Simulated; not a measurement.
# Si: a two-dimensional strain map, part 2 of 2

Aim: for Si, map the energy over biaxial and axial strain.

DFT PBE, scalar-relativistic, plane waves, PAW.

### Step 18. p = 0.000, q = 0.040

input.yaml

```yaml
crystal:
  lattice:
    - [0.0, 2.71547, 2.8240888]
    - [2.71547, 0.0, 2.8240888]
    - [2.71547, 2.71547, 0.0]
  atoms:
    - { symbol: Si, position: [0.5, 0.5, 0.5] }
    - { symbol: Si, position: [0.75, 0.75, 0.75] }
basis:
  ecutwfc: 420
kpoints:
  mp_grid: { grid: [10, 10, 10] }
hamiltonian:
  xc: pbe
scf:
  occupations: { method: gaussian, width: 0.05 }
output:
  forces: true
  stress: true
  eigenvalues: true
```

What it wrote (excerpt; [...] marks lines left out):

```text
Warning: RAYON_NUM_THREADS=1 ignored (pool sized by the plan → 1); use --threads N
[...]
Pseudopotentials: kind: paw
Pseudopotential: Si, paw, valence charge 4, recommended cutoff 420 eV (normal), Si.paw
Functional definition: PBE
[...]
Crystal: 2 atoms, lattice volume = 41.648 Å³
Basis set: ecut = 420 eV, 821 PW (Γ), exchange–correlation on 54×54×54 points (8 copies of the dense FFT grid, shifted against one another)
Bands: 8, of which v1, the nominal top of the filled ones, is band 4 counted from 1 (3 counted from 0)
Symmetry: 16 space group operations
Space group: I41/amd (ITA 141), of the structure as read, at distance tolerance 3.5e-5 Å
k-points: 102 of 1000
[...]
SCF iter   1: F=—  HF=-1271.602503 eV  |F-HF|=—  |Δ(HF+E_count)|=         —  Δρ=1.39e-3  dr2=5.74e-4  ethr=1.77e-3  ⟨swp⟩=6.0  Hψ=7295  notcnv=0
[...]
SCF iter   6: F=-1271.602858 eV  HF=-1271.602858 eV  |F-HF|=3.18e-12  |Δ(HF+E_count)|=  2.55e-11  Δρ=2.31e-7  dr2=1.55e-11  ethr=2.31e-12  ⟨swp⟩=1.1  Hψ=2101  notcnv=0
[...]
SCF converged after 6 iterations
Free energy (F): -1271.602858 eV
[...]
E sigma→0 (E₀):  -1271.602858 eV
Fermi energy:    6.138558 eV
[...]
--- Forces (eV/Å), atoms counted from 1 ---
  atom   1  Si    -0.00000000    -0.00000000     0.00000000
  atom   2  Si     0.00000000    -0.00000000    -0.00000000
[...]
--- Stress (GPa, compression-positive) ---
       -0.209459       0.000000      -0.000000
        0.000000      -0.209459      -0.000000
       -0.000000      -0.000000      -4.203190
  P = ⅓ Tr σ = -1.5407 GPa (-15.407 kbar)
--- Band table (eV; the first three rows and the last of 102) ---
  k-point 0: bands = ["-5.8696", "5.6362", "5.9214", "5.9214", "8.3283", "8.3283", "8.4717", "8.7203"]
[...]
```

Run time: 1.7 s. Hardware: 1 thread of an Arm CPU, shared host; peak memory 0.3 GiB.

### Step 19. p = 0.040, q = -0.080

Changes to input.yaml since step 18:

```diff
@@ -2,5 +2,5 @@
   lattice:
-    - [0.0, 2.71547, 2.8240888]
-    - [2.71547, 0.0, 2.8240888]
-    - [2.71547, 2.71547, 0.0]
+    - [0.0, 2.8240888, 2.4982324]
+    - [2.8240888, 0.0, 2.4982324]
+    - [2.8240888, 2.8240888, 0.0]
   atoms:
```

What it wrote (excerpt; [...] marks lines left out):

```text
[...]
SCF converged after 6 iterations
Free energy (F): -1271.510398 eV
[...]
E sigma→0 (E₀):  -1271.510166 eV
Entropy (-TS):   -0.000464 eV (-0.232 meV/atom)
Fermi energy:    6.428714 eV
[...]
--- Forces (eV/Å), atoms counted from 1 ---
  atom   1  Si    -0.00000000    -0.00000000     0.00000000
  atom   2  Si    -0.00000000     0.00000000     0.00000000
[...]
--- Stress (GPa, compression-positive) ---
       -1.061902       0.000000       0.000000
        0.000000      -1.061902       0.000000
        0.000000       0.000000       7.710343
  P = ⅓ Tr σ = 1.8622 GPa (18.622 kbar)
--- Band table (eV; the first three rows and the last of 102) ---
  k-point 0: bands = ["-5.6986", "6.0527", "6.0527", "6.8087", "8.6239", "9.0864", "9.0864", "9.5545"]
[...]
```

It took 1.6 s on 1 thread of an Arm CPU, shared host; peak memory 0.3 GiB.

### Step 20. p = 0.040, q = 0.000

Changes to input.yaml since step 19:

```diff
@@ -2,4 +2,4 @@
   lattice:
-    - [0.0, 2.8240888, 2.4982324]
-    - [2.8240888, 0.0, 2.4982324]
+    - [0.0, 2.8240888, 2.71547]
+    - [2.8240888, 0.0, 2.71547]
     - [2.8240888, 2.8240888, 0.0]
```

What it wrote (excerpt; [...] marks lines left out):

```text
[...]
SCF converged after 6 iterations
Free energy (F): -1271.572004 eV
[...]
E sigma→0 (E₀):  -1271.572004 eV
Fermi energy:    5.759028 eV
[...]
--- Forces (eV/Å), atoms counted from 1 ---
  atom   1  Si     0.00000000     0.00000000     0.00000000
  atom   2  Si    -0.00000000    -0.00000000     0.00000000
[...]
--- Stress (GPa, compression-positive) ---
       -5.652204       0.000000       0.000000
        0.000000      -5.652204       0.000000
        0.000000       0.000000      -2.157195
  P = ⅓ Tr σ = -4.4872 GPa (-44.872 kbar)
--- Band table (eV; the first three rows and the last of 102) ---
  k-point 0: bands = ["-6.0040", "5.3503", "5.3503", "5.6054", "7.8664", "7.9014", "8.0167", "8.0167"]
[...]
```

It took 1.7 s on 1 thread of an Arm CPU, shared host; peak memory 0.3 GiB.

### Step 21. Point p = 0.040, q = 0.080

Changes to input.yaml since step 20:

```diff
@@ -2,4 +2,4 @@
   lattice:
-    - [0.0, 2.8240888, 2.71547]
-    - [2.8240888, 0.0, 2.71547]
+    - [0.0, 2.8240888, 2.9327076]
+    - [2.8240888, 0.0, 2.9327076]
     - [2.8240888, 2.8240888, 0.0]
```

What it wrote (excerpt; [...] marks lines left out):

```text
[...]
SCF converged after 6 iterations
Free energy (F): -1271.424158 eV
[...]
E sigma→0 (E₀):  -1271.424158 eV
Fermi energy:    5.106529 eV
[...]
--- Forces (eV/Å), atoms counted from 1 ---
  atom   1  Si     0.00000000     0.00000000     0.00000000
  atom   2  Si     0.00000000    -0.00000000     0.00000000
[...]
--- Stress (GPa, compression-positive) ---
       -7.644815       0.000000       0.000000
        0.000000      -7.644815       0.000000
        0.000000       0.000000     -11.240846
  P = ⅓ Tr σ = -8.8435 GPa (-88.435 kbar)
--- Band table (eV; the first three rows and the last of 102) ---
  k-point 0: bands = ["-6.2535", "4.5373", "4.7944", "4.7944", "6.3648", "7.1486", "7.1486", "7.2942"]
[...]
```

Run time: 2.3 s. Hardware: 1 thread of an Arm CPU, shared host; peak memory 0.31 GiB.

### Step 22. At p = 0.080, q = -0.040

Changes to input.yaml since step 21:

```diff
@@ -2,5 +2,5 @@
   lattice:
-    - [0.0, 2.8240888, 2.9327076]
-    - [2.8240888, 0.0, 2.9327076]
-    - [2.8240888, 2.8240888, 0.0]
+    - [0.0, 2.9327076, 2.6068512]
+    - [2.9327076, 0.0, 2.6068512]
+    - [2.9327076, 2.9327076, 0.0]
   atoms:
```

What it wrote (excerpt; [...] marks lines left out):

```text
[...]
SCF converged after 6 iterations
Free energy (F): -1271.425338 eV
[...]
E sigma→0 (E₀):  -1271.425278 eV
Entropy (-TS):   -0.000121 eV (-0.060 meV/atom)
Fermi energy:    5.288222 eV
[...]
--- Forces (eV/Å), atoms counted from 1 ---
  atom   1  Si     0.00000000     0.00000000     0.00000000
  atom   2  Si     0.00000000     0.00000000     0.00000000
[...]
--- Stress (GPa, compression-positive) ---
       -9.872620       0.000000       0.000000
        0.000000      -9.872620      -0.000000
        0.000000       0.000000      -0.939652
  P = ⅓ Tr σ = -6.8950 GPa (-68.950 kbar)
--- Band table (eV; the first three rows and the last of 102) ---
  k-point 0: bands = ["-6.1021", "4.8922", "4.8922", "5.5835", "7.0911", "7.3711", "7.8374", "7.8374"]
[...]
```

Run time: 1.7 s. Hardware: 1 thread of an Arm CPU, shared host; peak memory 0.31 GiB.

### Step 23. p = 0.080, q = 0.040

Changes to input.yaml since step 22:

```diff
@@ -2,4 +2,4 @@
   lattice:
-    - [0.0, 2.9327076, 2.6068512]
-    - [2.9327076, 0.0, 2.6068512]
+    - [0.0, 2.9327076, 2.8240888]
+    - [2.9327076, 0.0, 2.8240888]
     - [2.9327076, 2.9327076, 0.0]
```

What it wrote (excerpt; [...] marks lines left out):

```text
[...]
SCF converged after 6 iterations
Free energy (F): -1271.316606 eV
[...]
E sigma→0 (E₀):  -1271.316606 eV
Fermi energy:    4.776030 eV
[...]
--- Forces (eV/Å), atoms counted from 1 ---
  atom   1  Si    -0.00000000    -0.00000000     0.00000000
  atom   2  Si     0.00000000    -0.00000000    -0.00000000
[...]
--- Stress (GPa, compression-positive) ---
      -11.446011       0.000000      -0.000000
        0.000000     -11.446011      -0.000000
       -0.000000      -0.000000      -8.288692
  P = ⅓ Tr σ = -10.3936 GPa (-103.936 kbar)
--- Band table (eV; the first three rows and the last of 102) ---
  k-point 0: bands = ["-6.3694", "4.2940", "4.2940", "4.5255", "5.6515", "6.7364", "6.8868", "6.8868"]
[...]
```

Run time: 1.9 s. Hardware: 1 thread of an Arm CPU, shared host; peak memory 0.31 GiB.

### Step 24. Point p = -0.040, q = -0.040

Changes to input.yaml since step 23:

```diff
@@ -2,5 +2,5 @@
   lattice:
-    - [0.0, 2.9327076, 2.8240888]
-    - [2.9327076, 0.0, 2.8240888]
-    - [2.9327076, 2.9327076, 0.0]
+    - [0.0, 2.6068512, 2.6068512]
+    - [2.6068512, 0.0, 2.6068512]
+    - [2.6068512, 2.6068512, 0.0]
   atoms:
```

What it wrote (excerpt; [...] marks lines left out):

```text
Warning: RAYON_NUM_THREADS=1 ignored (pool sized by the plan → 1); use --threads N
[...]
[... 3 set-up lines as earlier in the session ...]
[...]
Crystal: 2 atoms, lattice volume = 35.431 Å³
Basis set: ecut = 420 eV, 701 PW (Γ), exchange–correlation on 50×50×50 points (8 copies of the dense FFT grid, shifted against one another)
Bands: 8, of which v1, the nominal top of the filled ones, is band 4 counted from 1 (3 counted from 0)
[... 1 set-up line as earlier in the session ...]
Space group: Fd-3m (ITA 227), of the structure as read, at distance tolerance 3.3e-5 Å
k-points: 47 of 1000
[...]
SCF iter   1: F=—  HF=-1271.357309 eV  |F-HF|=—  |Δ(HF+E_count)|=         —  Δρ=1.36e-3  dr2=9.86e-4  ethr=1.77e-3  ⟨swp⟩=6.0  Hψ=3322  notcnv=0
[...]
SCF iter   6: F=-1271.357322 eV  HF=-1271.357322 eV  |F-HF|=4.09e-11  |Δ(HF+E_count)|=   5.41e-9  Δρ=3.43e-7  dr2=2.83e-11  ethr=3.40e-11  ⟨swp⟩=1.3  Hψ=1158  notcnv=0
[...]
SCF converged after 6 iterations
Free energy (F): -1271.357322 eV
[...]
E sigma→0 (E₀):  -1271.357322 eV
Fermi energy:    7.759616 eV
[...]
--- Forces (eV/Å), atoms counted from 1 ---
  atom   1  Si    -0.00000000    -0.00000000    -0.00000000
  atom   2  Si    -0.00000000     0.00000000    -0.00000000
[...]
--- Stress (GPa, compression-positive) ---
       17.327413      -0.000000      -0.000000
        0.000000      17.327413       0.000000
       -0.000000      -0.000000      17.327413
  P = ⅓ Tr σ = 17.3274 GPa (173.274 kbar)
--- Band table (eV; the first three rows and the last of 47) ---
  k-point 0: bands = ["-5.2602", "7.5913", "7.5913", "7.5913", "10.1907", "10.1907", "10.1907", "12.4177"]
[...]
```

Wall time 0.82 s (1 thread of an Arm CPU, shared host); peak memory 0.26 GiB.

### Step 25. Point p = -0.040, q = 0.040

Changes to input.yaml since step 24:

```diff
@@ -2,4 +2,4 @@
   lattice:
-    - [0.0, 2.6068512, 2.6068512]
-    - [2.6068512, 0.0, 2.6068512]
+    - [0.0, 2.6068512, 2.8240888]
+    - [2.6068512, 0.0, 2.8240888]
     - [2.6068512, 2.6068512, 0.0]
```

What it wrote (excerpt; [...] marks lines left out):

```text
[...]
SCF converged after 6 iterations
Free energy (F): -1271.516969 eV
[...]
E sigma→0 (E₀):  -1271.516911 eV
Entropy (-TS):   -0.000115 eV (-0.057 meV/atom)
Fermi energy:    6.928534 eV
[...]
--- Forces (eV/Å), atoms counted from 1 ---
  atom   1  Si     0.00000000     0.00000000     0.00000000
  atom   2  Si     0.00000000     0.00000000     0.00000000
[...]
--- Stress (GPa, compression-positive) ---
        9.191930       0.000000       0.000000
        0.000000       9.191930       0.000000
        0.000000       0.000000       0.432450
  P = ⅓ Tr σ = 6.2721 GPa (62.721 kbar)
--- Band table (eV; the first three rows and the last of 102) ---
  k-point 0: bands = ["-5.5665", "6.2727", "6.9096", "6.9096", "9.2086", "9.2086", "9.4805", "10.4294"]
[...]
```

Wall time 1.5 s (1 thread of an Arm CPU, shared host); peak memory 0.3 GiB.

### Step 26. At p = 0.040, q = -0.040

Changes to input.yaml since step 25:

```diff
@@ -2,5 +2,5 @@
   lattice:
-    - [0.0, 2.6068512, 2.8240888]
-    - [2.6068512, 0.0, 2.8240888]
-    - [2.6068512, 2.6068512, 0.0]
+    - [0.0, 2.8240888, 2.6068512]
+    - [2.8240888, 0.0, 2.6068512]
+    - [2.8240888, 2.8240888, 0.0]
   atoms:
```

What it wrote (excerpt; [...] marks lines left out):

```text
Warning: RAYON_NUM_THREADS=1 ignored (pool sized by the plan → 1); use --threads N
[...]
[... 3 set-up lines as earlier in the session ...]
[...]
Crystal: 2 atoms, lattice volume = 41.582 Å³
Basis set: ecut = 420 eV, 821 PW (Γ), exchange–correlation on 54×54×54 points (8 copies of the dense FFT grid, shifted against one another)
Bands: 8, of which v1, the nominal top of the filled ones, is band 4 counted from 1 (3 counted from 0)
[... 2 set-up lines as earlier in the session ...]
k-points: 102 of 1000
[...]
SCF iter   1: F=—  HF=-1271.568092 eV  |F-HF|=—  |Δ(HF+E_count)|=         —  Δρ=1.28e-3  dr2=4.22e-4  ethr=1.77e-3  ⟨swp⟩=6.1  Hψ=7298  notcnv=0
[...]
SCF iter   6: F=-1271.568488 eV  HF=-1271.568488 eV  |F-HF|=2.27e-13  |Δ(HF+E_count)|=  5.66e-10  Δρ=8.91e-8  dr2=3.61e-12  ethr=2.95e-12  ⟨swp⟩=1.0  Hψ=2488  notcnv=0
[...]
SCF converged after 6 iterations
Free energy (F): -1271.568488 eV
[...]
E sigma→0 (E₀):  -1271.568460 eV
Entropy (-TS):   -0.000056 eV (-0.028 meV/atom)
Fermi energy:    6.024111 eV
[...]
--- Forces (eV/Å), atoms counted from 1 ---
  atom   1  Si    -0.00000000     0.00000000     0.00000000
  atom   2  Si    -0.00000000     0.00000000     0.00000000
[...]
--- Stress (GPa, compression-positive) ---
       -3.756694       0.000000       0.000000
        0.000000      -3.756694       0.000000
        0.000000       0.000000       2.836979
  P = ⅓ Tr σ = -1.5588 GPa (-15.588 kbar)
--- Band table (eV; the first three rows and the last of 102) ---
  k-point 0: bands = ["-5.8579", "5.6823", "5.6823", "6.1890", "8.2182", "8.5231", "8.5231", "8.7108"]
[...]
```

Wall time 1.6 s (1 thread of an Arm CPU, shared host); peak memory 0.3 GiB.

### Step 27. p = 0.040, q = 0.040

Changes to input.yaml since step 26:

```diff
@@ -2,4 +2,4 @@
   lattice:
-    - [0.0, 2.8240888, 2.6068512]
-    - [2.8240888, 0.0, 2.6068512]
+    - [0.0, 2.8240888, 2.8240888]
+    - [2.8240888, 0.0, 2.8240888]
     - [2.8240888, 2.8240888, 0.0]
```

What it wrote (excerpt; [...] marks lines left out):

```text
[...]
SCF converged after 6 iterations
Free energy (F): -1271.522670 eV
[...]
E sigma→0 (E₀):  -1271.522670 eV
Fermi energy:    5.436570 eV
[...]
--- Forces (eV/Å), atoms counted from 1 ---
  atom   1  Si    -0.00000000     0.00000000    -0.00000000
  atom   2  Si    -0.00000000     0.00000000    -0.00000000
[...]
--- Stress (GPa, compression-positive) ---
       -6.904493       0.000000      -0.000000
       -0.000000      -6.904493       0.000000
        0.000000       0.000000      -6.904493
  P = ⅓ Tr σ = -6.9045 GPa (-69.045 kbar)
--- Band table (eV; the first three rows and the last of 47) ---
  k-point 0: bands = ["-6.1357", "5.0555", "5.0555", "5.0555", "7.1210", "7.5607", "7.5607", "7.5607"]
[...]
```

Wall time 0.97 s (1 thread of an Arm CPU, shared host); peak memory 0.28 GiB.

### Step 28. The scan collected

Energy above the undisturbed cell in meV/atom; points alike by symmetry are filled in, and a dash was not computed:

```
 p \ q  -0.080  -0.040  0.000  0.040  0.080
-0.080   508.2   355.2  252.2  195.9  181.9
-0.040   229.2   128.5   69.1   48.6   63.8
 0.000    86.8    26.6    0.0    5.7   41.1
 0.040    51.9    22.9   21.1   45.8   95.0
 0.080    99.6    94.5  110.9  148.8  207.0
```

Pressure in GPa:

```
 p \ q  -0.080  -0.040  0.000  0.040  0.080
-0.080    42.2    32.6   24.2   17.1   11.0
-0.040    24.3    17.3   11.3    6.3    2.0
 0.000    11.3     6.3    2.0   -1.5   -4.5
 0.040     1.9    -1.6   -4.5   -6.9   -8.8
 0.080    -4.6    -6.9   -8.8  -10.4  -11.6
```

Gap on the mesh in eV:

```
 p \ q  -0.080  -0.040  0.000  0.040  0.080
-0.080    0.04    0.00   0.00   0.00   0.00
-0.040    0.00    0.34   0.20   0.06   0.00
 0.000    0.00    0.07   0.58   0.44   0.30
 0.040    0.00    0.00   0.31   0.76   0.63
 0.080    0.00    0.00   0.08   0.50   0.75
```

Where the gap reads zero, the mesh chosen for the insulator is on the coarse side.

### Step 29. What came out

What follows sums up all 2 parts.

| quantity | value |
| --- | --- |
| highest point | 508.2 meV/atom at (p, q) = (-0.080, -0.080) |
| lowest point away from the origin | 5.7 meV/atom at (0.000, 0.040) |

**Reading.** The undisturbed cell is the lowest computed point. At |p| = |q| = 0.080, points where p and q have the same sign cost 357.6 meV/atom on average, those of opposite sign 140.7: stretching in the plane is cheaper with a contraction along z. The gap on the mesh runs from 0.00 to 0.76 eV over the map.
